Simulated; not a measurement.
**Fe: energy against volume**

Aim, for Fe: follow the energy without spin against volume.

Computed with an electronic-structure code (DFT PBE, scalar-relativistic, plane waves, PAW, unless a step's input says otherwise).

## 1. The system as given

Symmetry: Fmmm, No. 69, orthorhombic system. The conventional cell has a = 2.997 Å, b = 3.883 Å, c = 3.930 Å, α = 90.00°, β = 90.00°, γ = 90.00°. Fe (site symmetry mmm) is surrounded by 12 Fe at 2.45 to 2.76 Å.

Structure file:

```cif
data_structure
_symmetry_space_group_name_H-M 'P 1'
_symmetry_Int_Tables_number 1
_cell_length_a 2.7626
_cell_length_b 2.4712
_cell_length_c 2.4527
_cell_angle_alpha 68.257
_cell_angle_beta 56.190
_cell_angle_gamma 55.553
_cell_volume 11.44
loop_
_atom_site_label
_atom_site_type_symbol
_atom_site_fract_x
_atom_site_fract_y
_atom_site_fract_z
_atom_site_occupancy
Fe1 Fe 0.00000 0.00000 0.00000 1
```

The structure comes from the Materials Project (structure only); it is used as listed.

## 2. The base run, which the others are set against

input.yaml reads:

```yaml
crystal:
  lattice:
    - [0.0, 1.9417396906, 1.9651051623]
    - [1.4984397099, 0.0, 1.9651051623]
    - [1.4984397099, 1.9417396906, 0.0]
  atoms:
    - { symbol: Fe, position: [0.0, 0.0, 0.0], spin: 2.52 }
basis:
  ecutwfc: 420
kpoints:
  mp_grid: { grid: [20, 20, 20] }
hamiltonian:
  xc: pbe
scf:
  occupations: { method: gaussian, width: 0.1 }
output:
  forces: true
  stress: true
  eigenvalues: true
  populations: true
magnetization:
  spin_polarized: true
```

Its results, from an earlier run: -4480.4672 eV/atom at zero smearing, pressure -0.55 GPa, largest force 0.000 eV/Å, no gap on the mesh, site moments Fe +2.25 μB, in 9 SCF cycles and 36 s.

## 3. V/V0 = 0.8, start: no spin polarisation

input.yaml reads:

```yaml
crystal:
  lattice:
    - [0.0, 1.8025514531, 1.8242420356]
    - [1.3910282051, 0.0, 1.8242420356]
    - [1.3910282051, 1.8025514531, 0.0]
  atoms:
    - { symbol: Fe, position: [0.0, 0.0, 0.0] }
basis:
  ecutwfc: 420
kpoints:
  mp_grid: { grid: [20, 20, 20] }
hamiltonian:
  xc: pbe
scf:
  occupations: { method: gaussian, width: 0.1 }
  lower_state_search: "off"
output:
  forces: true
  stress: true
  eigenvalues: true
```

On the command line:

```bash
> dft run input.yaml --threads 1 --pin off --max-ram 2560MiB --backend cpu --events-out ev --progress --plain --runs-dir out
```

What it wrote:

```text
Warning: RAYON_NUM_THREADS=1 ignored (pool sized by the plan → 1); use --threads N
Engine: dft, aarch64-unknown-linux-gnu
Pseudopotentials: kind: paw
Pseudopotential: Fe, paw, valence charge 16, recommended cutoff 420 eV (normal), Fe.paw
Functional definition: PBE
  parameter kappa = 0.804
  parameter beta = 0.06672455060314922
  exchange = pbe_x(kappa = kappa, mu = beta*pi^2/3)
  correlation = pbe_c(beta = beta)
Crystal: 1 atoms, lattice volume = 9.148 Å³
Basis set: ecut = 420 eV, 185 PW (Γ), exchange–correlation on 36×32×32 points (8 copies of the dense FFT grid, shifted against one another)
Bands: 12, of which v1, the nominal top of the filled ones, is band 8 counted from 1 (7 counted from 0)
Symmetry: 8 space group operations
Space group: Fmmm (ITA 69), of the structure as read, at distance tolerance 2.1e-5 Å
k-points: 1166 of 8000
Non-local potential: Fe, projectors of the file, l = 0: 3, l = 1: 2, l = 2: 3, l = 3: 1
PAW form: soft (Blöchl's): semilocal exchange-correlation on the pseudo side does not see the compensation charge
PAW one-centre angular grid: Fe, 590 points (default); XC on 64 Gauss nodes
Initial density: superposition of atomic densities (neutral atoms: chi_scale 0, normalization atom), corrected by the library's trained network
Initial wavefunctions: pseudopotential atomic-orbital guess
Functional: x = pbe(κ = 0.804, μ = 0.2195149727645171), c = pbe(β = 0.06672455060314922)
SCF iter   1: F=—  HF=-4479.892331 eV  |F-HF|=—  |Δ(HF+E_count)|=         —  Δρ=1.74e-2  dr2=1.17e-2  ethr=1.77e-3  ⟨swp⟩=4.9  Hψ=74451  notcnv=0
preconditioner: auto → none  [metal: Δε(μ)=0.000 eV  Ē_g=11.849 eV  σ=0.100 eV  W_gap=0.00  n_scr=0 (ndim 8)  ℏωp=34.7 eV  f_vac=0.000  D(μ)=2.32/eV (n_scr^D=50)]
SCF iter   2: F=—  HF=-4479.890596 eV  |F-HF|=—  |Δ(HF+E_count)|=   1.74e-3  Δρ=9.56e-3  dr2=4.20e-3  ethr=7.29e-5  ⟨swp⟩=2.8  Hψ=34579  notcnv=0  defer=39
SCF iter   3: F=—  HF=-4479.889234 eV  |F-HF|=—  |Δ(HF+E_count)|=   1.36e-3  Δρ=2.76e-3  dr2=2.55e-4  ethr=2.63e-5  ⟨swp⟩=2.4  Hψ=24138  notcnv=0  defer=39
SCF iter   4: F=—  HF=-4479.889222 eV  |F-HF|=—  |Δ(HF+E_count)|=   1.18e-5  Δρ=1.10e-3  dr2=2.68e-5  ethr=1.60e-6  ⟨swp⟩=1.4  Hψ=15730  notcnv=0  defer=39
SCF iter   5: F=—  HF=-4479.889214 eV  |F-HF|=—  |Δ(HF+E_count)|=   7.78e-6  Δρ=1.12e-4  dr2=5.17e-7  ethr=1.67e-7  ⟨swp⟩=1.4  Hψ=17812  notcnv=0  defer=39
SCF iter   6: F=-4479.889214 eV  HF=-4479.889214 eV  |F-HF|=1.35e-8  |Δ(HF+E_count)|=   1.13e-7  Δρ=2.63e-5  dr2=1.81e-8  ethr=6.25e-10  ⟨swp⟩=5.5  Hψ=67495  notcnv=0
SCF 1 converged in 6 iterations: F = -4479.889214 eV  dr2 = 1.81e-8
SCF converged after 6 iterations
Free energy (F): -4479.889214 eV
Harris-Foulkes:  -4479.889214 eV  (|F-HF|=1.35e-8)
Internal energy: -4479.877220 eV  (E = F + TS)
E sigma→0 (E₀):  -4479.883217 eV
Entropy (-TS):   -0.011995 eV (-11.995 meV/atom)
Fermi energy:    24.106133 eV
--- Per-component energies (eV) ---
  E_band       = -132.815041
  E_kinetic    = 359.629748
  E_local      = -1791.331554  (includes V_loc(G=0)·N_el)
  E_nonlocal   = 213.738435
  E_hartree    = 768.259984
  E_xc         = -120.797228
  E_vxc        = -155.772225  (∫ρ·V_xc dr)
  E_paw        = -1364.036594  (= ΣΔE_a)
  E_vpaw       = -295.604123  (= ΣTr[D̂ρ^β])
  E_aug_tail   = 0.000674  (compensation charges beyond the density's cutoff)
  E_ewald      = -2545.340684
  E_smearing   = -0.011995  (= −TS)
  E_closure    = -0.000000  (closes the sum)
  Σ components = -4479.889214   (vs F -4479.889214, Δ=0.00e0)
--- Forces (eV/Å), atoms counted from 1 ---
  atom   1  Fe     0.00000000     0.00000000     0.00000000
  max |Σ_I F_I| component: 2.47e-32 eV/Å
--- Stress (GPa, compression-positive) ---
       75.484983       0.000000       0.000000
        0.000000      38.621722       0.000000
        0.000000       0.000000      34.203687
  P = ⅓ Tr σ = 49.4368 GPa (494.368 kbar)
--- Band table (eV; the first three rows and the last of 1166) ---
  k-point 0: bands = ["-63.3726", "-28.9104", "-28.9103", "-28.9064", "14.3107", "21.6807", "21.8361", "22.3893", "23.6464", "24.3330", "48.9579", "50.7626"]
  k-point 1: bands = ["-63.3678", "-28.9320", "-28.9151", "-28.9090", "14.4329", "21.6916", "21.8448", "22.4035", "23.6188", "24.3128", "48.7881", "50.5064"]
  k-point 2: bands = ["-63.3538", "-28.9971", "-28.9332", "-28.9092", "14.7919", "21.6931", "21.8344", "22.5046", "23.5480", "24.2654", "48.0153", "49.8187"]
  k-point 1165: bands = ["-63.1685", "-29.7609", "-29.2110", "-28.9574", "18.2042", "19.7967", "24.5293", "24.6608", "25.0582", "25.8278", "34.6073", "43.0371"]
```

Run time: 7.2 s. Hardware: 1 thread of Arm Neoverse V2, shared host; peak memory 0.42 GiB.

Read-out: -4479.8832 eV/atom at zero smearing, pressure 49.44 GPa and no gap on the mesh.

## 4. V/V0 = 0.86, start: no spin polarisation

Changes to input.yaml since step 3:

```diff
@@ -2,5 +2,5 @@
   lattice:
-    - [0.0, 1.8025514531, 1.8242420356]
-    - [1.3910282051, 0.0, 1.8242420356]
-    - [1.3910282051, 1.8025514531, 0.0]
+    - [0.0, 1.8465333612, 1.8687531897]
+    - [1.4249690252, 0.0, 1.8687531897]
+    - [1.4249690252, 1.8465333612, 0.0]
   atoms:
```

On the command line:

```bash
> dft run input.yaml --threads 1 --pin off --max-ram 2560MiB --backend cpu --events-out ev --progress --plain --runs-dir out
```

What it wrote:

```text
[... 28 lines left out ...]
SCF 1 converged in 6 iterations: F = -4480.032388 eV  dr2 = 1.55e-8
SCF converged after 6 iterations
Free energy (F): -4480.032388 eV
Harris-Foulkes:  -4480.032388 eV  (|F-HF|=1.56e-8)
Internal energy: -4480.019117 eV  (E = F + TS)
E sigma→0 (E₀):  -4480.025752 eV
Entropy (-TS):   -0.013272 eV (-13.272 meV/atom)
Fermi energy:    22.138470 eV
--- Per-component energies (eV) ---
  E_band       = -161.519061
  E_kinetic    = 356.533942
  E_local      = -1882.092480  (includes V_loc(G=0)·N_el)
  E_nonlocal   = 214.074527
  E_hartree    = 799.943989
  E_xc         = -119.854738
  E_vxc        = -154.490661  (∫ρ·V_xc dr)
  E_paw        = -1363.911043  (= ΣΔE_a)
  E_vpaw       = -295.433122  (= ΣTr[D̂ρ^β])
  E_aug_tail   = 0.000825  (compensation charges beyond the density's cutoff)
  E_ewald      = -2484.714137
  E_smearing   = -0.013272  (= −TS)
  E_closure    = 0.000000  (closes the sum)
  Σ components = -4480.032388   (vs F -4480.032388, Δ=0.00e0)
--- Forces (eV/Å), atoms counted from 1 ---
  atom   1  Fe     0.00000000     0.00000000     0.00000000
  max |Σ_I F_I| component: 2.47e-32 eV/Å
--- Stress (GPa, compression-positive) ---
       41.387225       0.000000       0.000000
        0.000000      10.049192       0.000000
        0.000000       0.000000       6.431383
  P = ⅓ Tr σ = 19.2893 GPa (192.893 kbar)
--- Band table (eV; the first three rows and the last of 1166) ---
  k-point 0: bands = ["-65.2010", "-30.8483", "-30.8482", "-30.8460", "12.7643", "19.9485", "20.0902", "20.5886", "21.7339", "22.3480", "46.4243", "48.1317"]
  k-point 1: bands = ["-65.1975", "-30.8655", "-30.8524", "-30.8475", "12.8792", "19.9584", "20.0982", "20.6016", "21.7096", "22.3301", "46.2216", "47.8503"]
  k-point 2: bands = ["-65.1871", "-30.9168", "-30.8670", "-30.8475", "13.2175", "19.9602", "20.0894", "20.6933", "21.6471", "22.2878", "45.3273", "47.1656"]
  k-point 1165: bands = ["-65.0496", "-31.5193", "-31.0892", "-30.8850", "16.7485", "18.2482", "22.5152", "22.6341", "23.0021", "23.6846", "31.8266", "40.4496"]
```

Wall time 6.9 s (1 thread of Arm Neoverse V2, shared host); peak memory 0.43 GiB.

Read-out: -4480.0258 eV/atom at zero smearing, pressure 19.29 GPa and no gap on the mesh.

## 5. V/V0 = 0.92, start: no spin polarisation

Changes to input.yaml since step 4:

```diff
@@ -2,5 +2,5 @@
   lattice:
-    - [0.0, 1.8465333612, 1.8687531897]
-    - [1.4249690252, 0.0, 1.8687531897]
-    - [1.4249690252, 1.8465333612, 0.0]
+    - [0.0, 1.8885143265, 1.9112393232]
+    - [1.4573657186, 0.0, 1.9112393232]
+    - [1.4573657186, 1.8885143265, 0.0]
   atoms:
```

On the command line:

```bash
> dft run input.yaml --threads 1 --pin off --max-ram 2560MiB --backend cpu --events-out ev --progress --plain --runs-dir out
```

What it wrote:

```text
Warning: RAYON_NUM_THREADS=1 ignored (pool sized by the plan → 1); use --threads N
[... 8 set-up lines as earlier in the session ...]
Crystal: 1 atoms, lattice volume = 10.520 Å³
Basis set: ecut = 420 eV, 197 PW (Γ), exchange–correlation on 36×36×32 points (8 copies of the dense FFT grid, shifted against one another)
Bands: 12, of which v1, the nominal top of the filled ones, is band 8 counted from 1 (7 counted from 0)
[... 1 set-up line as earlier in the session ...]
Space group: Fmmm (ITA 69), of the structure as read, at distance tolerance 2.2e-5 Å
k-points: 1166 of 8000
[... 6 set-up lines as earlier in the session ...]
SCF iter   1: F=—  HF=-4480.067778 eV  |F-HF|=—  |Δ(HF+E_count)|=         —  Δρ=6.26e-3  dr2=1.17e-3  ethr=1.77e-3  ⟨swp⟩=4.9  Hψ=73045  notcnv=0
preconditioner: auto → none  [metal: Δε(μ)=0.001 eV  Ē_g=10.467 eV  σ=0.100 eV  W_gap=0.00  n_scr=0 (ndim 8)  ℏωp=32.4 eV  f_vac=0.000  D(μ)=2.90/eV (n_scr^D=62)]
SCF iter   2: F=—  HF=-4480.067562 eV  |F-HF|=—  |Δ(HF+E_count)|=   2.15e-4  Δρ=2.30e-3  dr2=1.11e-4  ethr=7.34e-6  ⟨swp⟩=1.7  Hψ=25914  notcnv=0
SCF iter   3: F=—  HF=-4480.067560 eV  |F-HF|=—  |Δ(HF+E_count)|=   2.81e-6  Δρ=1.27e-3  dr2=3.56e-5  ethr=6.95e-7  ⟨swp⟩=1.6  Hψ=18761  notcnv=0
SCF iter   4: F=—  HF=-4480.067554 eV  |F-HF|=—  |Δ(HF+E_count)|=   5.85e-6  Δρ=1.90e-4  dr2=1.11e-6  ethr=2.22e-7  ⟨swp⟩=1.0  Hψ=13958  notcnv=0
iter 5 did not close the SCF: its close was put off for the readings that it lacked (scf_convergence_deferred on its scf_iter line)
SCF iter   5: F=-4480.067554 eV  HF=-4480.067554 eV  |F-HF|=4.05e-10  |Δ(HF+E_count)|=   2.80e-7  Δρ=3.50e-5  dr2=3.10e-8  ethr=6.91e-9  ⟨swp⟩=2.0  Hψ=21491  notcnv=0
SCF iter   6: F=-4480.067554 eV  HF=-4480.067554 eV  |F-HF|=1.47e-8  |Δ(HF+E_count)|=   8.31e-9  Δρ=2.38e-5  dr2=1.46e-8  ethr=1.94e-10  ⟨swp⟩=2.3  Hψ=50177  notcnv=0
SCF 1 converged in 6 iterations: F = -4480.067554 eV  dr2 = 1.46e-8
SCF converged after 6 iterations
Free energy (F): -4480.067554 eV
Harris-Foulkes:  -4480.067554 eV  (|F-HF|=1.47e-8)
Internal energy: -4480.052925 eV  (E = F + TS)
E sigma→0 (E₀):  -4480.060239 eV
Entropy (-TS):   -0.014629 eV (-14.629 meV/atom)
Fermi energy:    20.421661 eV
--- Per-component energies (eV) ---
  E_band       = -186.593108
  E_kinetic    = 353.929727
  E_local      = -1966.055054  (includes V_loc(G=0)·N_el)
  E_nonlocal   = 214.613348
  E_hartree    = 829.888033
  E_xc         = -119.001728
  E_vxc        = -153.330661  (∫ρ·V_xc dr)
  E_paw        = -1363.948399  (= ΣΔE_a)
  E_vpaw       = -295.527471  (= ΣTr[D̂ρ^β])
  E_aug_tail   = 0.001022  (compensation charges beyond the density's cutoff)
  E_ewald      = -2429.479874
  E_smearing   = -0.014629  (= −TS)
  E_closure    = -0.000000  (closes the sum)
  Σ components = -4480.067554   (vs F -4480.067554, Δ=0.00e0)
--- Forces (eV/Å), atoms counted from 1 ---
  atom   1  Fe     0.00000000     0.00000000    -0.00000000
  max |Σ_I F_I| component: 4.93e-32 eV/Å
--- Stress (GPa, compression-positive) ---
       17.323844       0.000000       0.000000
        0.000000      -9.546095       0.000000
        0.000000       0.000000     -12.525107
  P = ⅓ Tr σ = -1.5825 GPa (-15.825 kbar)
--- Band table (eV; the first three rows and the last of 1166) ---
  k-point 0: bands = ["-66.8056", "-32.5342", "-32.5341", "-32.5334", "11.4437", "18.4312", "18.5613", "19.0130", "20.0621", "20.6156", "44.1704", "45.7897"]
  k-point 1: bands = ["-66.8028", "-32.5481", "-32.5379", "-32.5339", "11.5523", "18.4403", "18.5687", "19.0250", "20.0406", "20.5996", "43.9378", "45.4859"]
  k-point 2: bands = ["-66.7950", "-32.5889", "-32.5498", "-32.5337", "11.8730", "18.4423", "18.5612", "19.1087", "19.9848", "20.5615", "42.9341", "44.8086"]
  k-point 1165: bands = ["-66.6914", "-33.0696", "-32.7291", "-32.5636", "15.4727", "16.8874", "20.7593", "20.8672", "21.2335", "21.8198", "29.4072", "38.1620"]
```

Wall time 7.1 s (1 thread of Arm Neoverse V2, shared host); peak memory 0.43 GiB.

This run gives -4480.0602 eV/atom at zero smearing, pressure -1.58 GPa and no gap on the mesh.

## 6. V/V0 = 0.96, start: no spin polarisation

input.yaml reads:

```yaml
crystal:
  lattice:
    - [0.0, 1.9154967481, 1.9385464314]
    - [1.4781880421, 0.0, 1.9385464314]
    - [1.4781880421, 1.9154967481, 0.0]
  atoms:
    - { symbol: Fe, position: [0.0, 0.0, 0.0] }
basis:
  ecutwfc: 420
kpoints:
  mp_grid: { grid: [20, 20, 20] }
hamiltonian:
  xc: pbe
scf:
  occupations: { method: gaussian, width: 0.1 }
  lower_state_search: "off"
output:
  forces: true
  stress: true
  eigenvalues: true
  write_density: true
  write_potential: true
  elf: true
  volumetric_format: npy
```

On the command line:

```bash
> dft run input.yaml --threads 1 --pin off --max-ram 2560MiB --backend cpu --events-out ev --progress --plain --runs-dir out
```

What it wrote:

```text
Warning: RAYON_NUM_THREADS=1 ignored (pool sized by the plan → 1); use --threads N
[... 8 set-up lines as earlier in the session ...]
Crystal: 1 atoms, lattice volume = 10.978 Å³
Basis set: ecut = 420 eV, 209 PW (Γ), exchange–correlation on 40×36×36 points (8 copies of the dense FFT grid, shifted against one another)
Bands: 12, of which v1, the nominal top of the filled ones, is band 8 counted from 1 (7 counted from 0)
[... 2 set-up lines as earlier in the session ...]
k-points: 1166 of 8000
[... 6 set-up lines as earlier in the session ...]
SCF iter   1: F=—  HF=-4480.047874 eV  |F-HF|=—  |Δ(HF+E_count)|=         —  Δρ=4.89e-3  dr2=5.85e-4  ethr=1.77e-3  ⟨swp⟩=4.8  Hψ=71955  notcnv=0
preconditioner: auto → none  [metal: Δε(μ)=0.001 eV  Ē_g=10.084 eV  σ=0.100 eV  W_gap=0.01  n_scr=0 (ndim 8)  ℏωp=31.7 eV  f_vac=0.000  D(μ)=3.09/eV (n_scr^D=62)]
SCF iter   2: F=—  HF=-4480.047848 eV  |F-HF|=—  |Δ(HF+E_count)|=   2.61e-5  Δρ=2.03e-3  dr2=8.37e-5  ethr=3.66e-6  ⟨swp⟩=1.8  Hψ=26537  notcnv=0
SCF iter   3: F=—  HF=-4480.047863 eV  |F-HF|=—  |Δ(HF+E_count)|=   1.47e-5  Δρ=1.22e-3  dr2=3.57e-5  ethr=5.23e-7  ⟨swp⟩=2.0  Hψ=22788  notcnv=0
SCF iter   4: F=—  HF=-4480.047855 eV  |F-HF|=—  |Δ(HF+E_count)|=   7.70e-6  Δρ=1.39e-4  dr2=5.96e-7  ethr=2.23e-7  ⟨swp⟩=1.0  Hψ=13972  notcnv=0
iter 5 did not close the SCF: its close was put off for the readings that it lacked (scf_convergence_deferred on its scf_iter line)
SCF iter   5: F=-4480.047855 eV  HF=-4480.047855 eV  |F-HF|=5.73e-9  |Δ(HF+E_count)|=   1.45e-7  Δρ=3.06e-5  dr2=2.63e-8  ethr=3.73e-9  ⟨swp⟩=1.2  Hψ=15426  notcnv=0
SCF iter   6: F=-4480.047855 eV  HF=-4480.047855 eV  |F-HF|=1.52e-8  |Δ(HF+E_count)|=   1.51e-8  Δρ=2.38e-5  dr2=1.52e-8  ethr=1.65e-10  ⟨swp⟩=5.0  Hψ=77915  notcnv=0
SCF 1 converged in 6 iterations: F = -4480.047855 eV  dr2 = 1.52e-8
SCF converged after 6 iterations
Free energy (F): -4480.047855 eV
Harris-Foulkes:  -4480.047855 eV  (|F-HF|=1.52e-8)
Internal energy: -4480.032284 eV  (E = F + TS)
E sigma→0 (E₀):  -4480.040069 eV
Entropy (-TS):   -0.015571 eV (-15.571 meV/atom)
Fermi energy:    19.394142 eV
--- Per-component energies (eV) ---
  E_band       = -201.611692
  E_kinetic    = 352.424879
  E_local      = -2018.683539  (includes V_loc(G=0)·N_el)
  E_nonlocal   = 215.038298
  E_hartree    = 848.956004
  E_xc         = -118.478974
  E_vxc        = -152.619671  (∫ρ·V_xc dr)
  E_paw        = -1364.032579  (= ΣΔE_a)
  E_vpaw       = -295.684143  (= ΣTr[D̂ρ^β])
  E_aug_tail   = 0.000916  (compensation charges beyond the density's cutoff)
  E_ewald      = -2395.257289
  E_smearing   = -0.015571  (= −TS)
  E_closure    = 0.000000  (closes the sum)
  Σ components = -4480.047855   (vs F -4480.047855, Δ=0.00e0)
--- Forces (eV/Å), atoms counted from 1 ---
  atom   1  Fe     0.00000000     0.00000000     0.00000000
  max |Σ_I F_I| component: 0.00e0 eV/Å
--- Stress (GPa, compression-positive) ---
        5.323809      -0.000000      -0.000000
       -0.000000     -19.034040      -0.000000
       -0.000000      -0.000000     -21.653082
  P = ⅓ Tr σ = -11.7878 GPa (-117.878 kbar)
--- Band table (eV; the first three rows and the last of 1166) ---
  k-point 0: bands = ["-67.7693", "-33.5409", "-33.5409", "-33.5407", "10.6658", "17.5204", "17.6436", "18.0680", "19.0602", "19.5786", "42.8007", "44.3658"]
  k-point 1: bands = ["-67.7670", "-33.5530", "-33.5445", "-33.5407", "10.7708", "17.5291", "17.6507", "18.0795", "19.0402", "19.5636", "42.5490", "44.0480"]
  k-point 2: bands = ["-67.7604", "-33.5883", "-33.5549", "-33.5406", "11.0807", "17.5313", "17.6440", "18.1585", "18.9884", "19.5281", "41.4779", "43.3770"]
  k-point 1165: bands = ["-67.6740", "-34.0042", "-33.7109", "-33.5665", "14.7063", "16.0684", "19.7091", "19.8105", "20.1858", "20.7062", "27.9617", "36.7766"]
```

It took 10 s on 1 thread of Arm Neoverse V2, shared host; peak memory 0.42 GiB.

The maps below are laid out on this run's own conventional cell (a, b, c = 2.956, 3.831, 3.877 Å).

Density in a lattice plane of the grid's cell (edges 2.96 and 3.88 Å, at 0.000 of the third edge), which holds Fe.

Ten even steps from ' ' (0.24 e/Å³) to '@' (35.53 e/Å³):
```
##**--..                      ..--**
----..                          ::--
....                              ..
                                    
                                    
                                    
                ......              
              ..------::            
            ..--**##**--..          
            ::==%%@@%%==::          
            ..--**##**--..          
              ::------..            
                ......              
                                    
                                    
                                    
....                              ..
----::                          ..--
##**--..                      ..--**
@@%%==::                      ::==%%
```
Columns run along the first of these edges and rows up along the second, over one cell in 18 and 20 even steps from the bottom left corner. Atoms in the plane (fractional): Fe at (0.00, 0.00), Fe at (0.50, 0.50).

ELF in the same plane.

Ten even steps from ' ' (0.14) to '@' (0.90):
```
@@%%##==::      ..::..      ::==##%%
##**++--..    ..::::::..    ..--++**
==--::..    ....::::::....    ..::--
....      ..................      ..
      ........          ........    
..........      ......      ........
::::....    ..::--==--::..    ....::
::::..    ..--++**##**++--..    ..::
::..      ::==##%%@@%%##==::      ..
::..      ::++##@@@@@@##++::      ..
::..      ::==##%%@@%%##==::      ..
::::..    ..--++**##**++--..    ..::
::::....    ..::--==--::..    ....::
..........      ......      ........
      ........          ........    
....      ..................      ..
==--::..    ....::::::....    ..::--
##**++--..    ..::::::..    ..--++**
@@%%##==::      ..::..      ::==##%%
@@@@##++::      ..::..      ::++##@@
```
Columns run along the first of these edges and rows up along the second, over one cell in 18 and 20 even steps from the bottom left corner. Atoms in the plane (fractional): Fe at (0.00, 0.00), Fe at (0.50, 0.50).

Both are smooth fields of the valence electrons: close to the nuclei they are not physical.

This run gives -4480.0401 eV/atom at zero smearing, pressure -11.79 GPa and no gap on the mesh.

(Continued in part 2 of 2.)
